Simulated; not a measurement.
## Molecular dynamics of Te₈Rh₄F

Input:

```yaml
crystal:
  lattice:
    - [-1.965, 3.40348, 5.442]
    - [3.93, 0.0, 5.442]
    - [3.93, 6.80696, 0.0]
  atoms:
    - { symbol: Te, position: [0.260457, 0.98579901, 0.17632686] }
    - { symbol: Te, position: [0.18005339, 0.56790785, 0.06351765] }
    - { symbol: Rh, position: [-0.03139332, 0.01997389, -0.00241968] }
    - { symbol: Te, position: [0.2613438, 0.97188372, 0.70024318] }
    - { symbol: Te, position: [0.18644272, 0.56579544, 0.5631921] }
    - { symbol: Rh, position: [-0.02208843, 0.01779195, 0.50593202] }
    - { symbol: Te, position: [0.77417411, 0.46931552, 0.44822823] }
    - { symbol: Te, position: [0.71866135, 0.11198054, 0.29343139] }
    - { symbol: Rh, position: [0.46826039, 0.53762556, 0.24653873] }
    - { symbol: Te, position: [0.76536647, 0.48773663, 0.93037014] }
    - { symbol: Te, position: [0.67639808, 0.0624415, 0.81332092] }
    - { symbol: Rh, position: [0.47350268, 0.51553624, 0.75614771] }
    - { symbol: F, position: [0.53531606, -0.07029096, 0.38483533] }
basis:
  ecutwfc: 420.0
kpoints:
  mp_grid: { grid: [2, 2, 2] }
hamiltonian:
  xc: lda
scf:
  occupations: { method: fermi_dirac, width: 0.1 }
  lower_state_search: "off"
md:
  timestep: 2
  n_steps: 300
  ensemble: nvt_nose_hoover
  temperature: 1500.0
  initial_velocities: maxwell_boltzmann
  seed: 718478
  nose_hoover: { tau: 50.0, chain_length: 3 }
```

Launched with:

```bash
$ dft run input.yaml --threads 2 --pin off --max-ram 5120MiB --backend cpu --events-out ev --progress --plain --runs-dir out
```

It starts from a relaxed structure.

Output, in part (step lines):

```
md step     0: t =     0.00 fs  T =  1500.0 K  F+E_penalty+E_count = -80529.44054396 eV  E_kin = 2.326680 eV  conserved = -80527.11386398 eV  (9 SCF iters)
md step     1: t =     2.00 fs  T =  1495.6 K  F+E_penalty+E_count = -80529.43376659 eV  E_kin = 2.319864 eV  conserved = -80527.11390554 eV  (8 SCF iters)
md step     2: t =     4.00 fs  T =  1481.8 K  F+E_penalty+E_count = -80529.41240590 eV  E_kin = 2.298520 eV  conserved = -80527.11391833 eV  (8 SCF iters)
md step     3: t =     6.00 fs  T =  1458.7 K  F+E_penalty+E_count = -80529.37642556 eV  E_kin = 2.262679 eV  conserved = -80527.11390302 eV  (8 SCF iters)
md step     4: t =     8.00 fs  T =  1426.6 K  F+E_penalty+E_count = -80529.32620379 eV  E_kin = 2.212824 eV  conserved = -80527.11386127 eV  (8 SCF iters)
md step     5: t =    10.00 fs  T =  1386.0 K  F+E_penalty+E_count = -80529.26250379 eV  E_kin = 2.149854 eV  conserved = -80527.11379635 eV  (5 SCF iters)
md step     6: t =    12.00 fs  T =  1337.8 K  F+E_penalty+E_count = -80529.18643103 eV  E_kin = 2.075034 eV  conserved = -80527.11371174 eV  (4 SCF iters)
md step     7: t =    14.00 fs  T =  1282.9 K  F+E_penalty+E_count = -80529.09938445 eV  E_kin = 1.989935 eV  conserved = -80527.11360745 eV  (4 SCF iters)
[... lines left out ...]
md step   298: t =   596.00 fs  T =   968.3 K  F+E_penalty+E_count = -80526.85153622 eV  E_kin = 1.501927 eV  conserved = -80527.11193772 eV  (3 SCF iters)
md step   299: t =   598.00 fs  T =   981.3 K  F+E_penalty+E_count = -80526.83905004 eV  E_kin = 1.522138 eV  conserved = -80527.11200924 eV  (3 SCF iters)
md step   300: t =   600.00 fs  T =  1003.1 K  F+E_penalty+E_count = -80526.83762590 eV  E_kin = 1.555858 eV  conserved = -80527.11213242 eV  (7 SCF iters)
```

The steps, from the saved trajectory:

```tsv
time (fs)	T (K)	potential energy less start (eV)	conserved less start (meV/atom)
0	1500	0.000	0.00
20	1091	0.651	0.05
40	553	1.604	0.13
60	705	1.657	0.08
80	1044	1.538	0.08
100	1091	1.747	0.11
120	1035	2.116	0.12
140	1042	2.459	0.12
160	1172	2.681	0.16
180	1675	2.392	0.13
200	2004	2.263	0.11
220	1723	2.770	0.11
240	1126	3.653	0.17
260	1211	3.604	0.14
280	1680	3.152	0.13
300	1903	3.106	0.17
320	1901	3.225	0.14
340	1495	3.753	0.22
360	1557	3.470	0.13
380	1521	3.181	0.14
400	1283	3.086	0.14
420	1167	2.896	0.16
440	1388	2.308	0.08
460	1485	1.953	0.07
480	1337	2.000	0.11
500	1303	1.930	0.10
520	1360	1.760	0.07
540	1228	1.893	0.11
560	1252	1.843	0.06
580	1126	2.149	0.06
600	1003	2.603	0.13
```

All steps were run. The conserved energy stayed within 0.24 meV per atom of its start (net change 0.13 meV per atom), so the integration is sound. A run of 0.6 ps of so small a system gives no equilibrium averages. Limits of this set-up: coarse k mesh, odd electron count without spin, a small cell, in which the defect meets its images, a typed lattice constant that wasn't relaxed here.

Mean squared displacements from the first frame to the last, about the centre of mass: Te 0.13 Å², Rh 0.11 Å², F 6.66 Å².

Last frame:

```xyz
13
Lattice="-1.9650 3.4035 5.4420 3.9300 0.0000 5.4420 3.9300 6.8070 0.0000" Properties=species:S:1:pos:R:3
Te 3.895 2.142 6.763
Te 2.228 1.190 4.145
Rh -0.201 -0.078 -0.168
Te 6.198 5.370 6.935
Te 4.100 4.490 4.308
Rh 2.134 3.112 -0.092
Te 2.342 5.758 6.497
Te 0.362 4.308 3.991
Rh 1.930 3.241 5.700
Te 3.762 9.188 7.039
Te 2.321 7.658 3.927
Rh 4.422 6.820 5.419
F -1.881 5.801 3.267
```

Time of the run: 15 min on 2 threads of Intel(R) Xeon(R) Platinum 8488C (Sapphire Rapids) (shared host), peak memory 1.1 GiB.
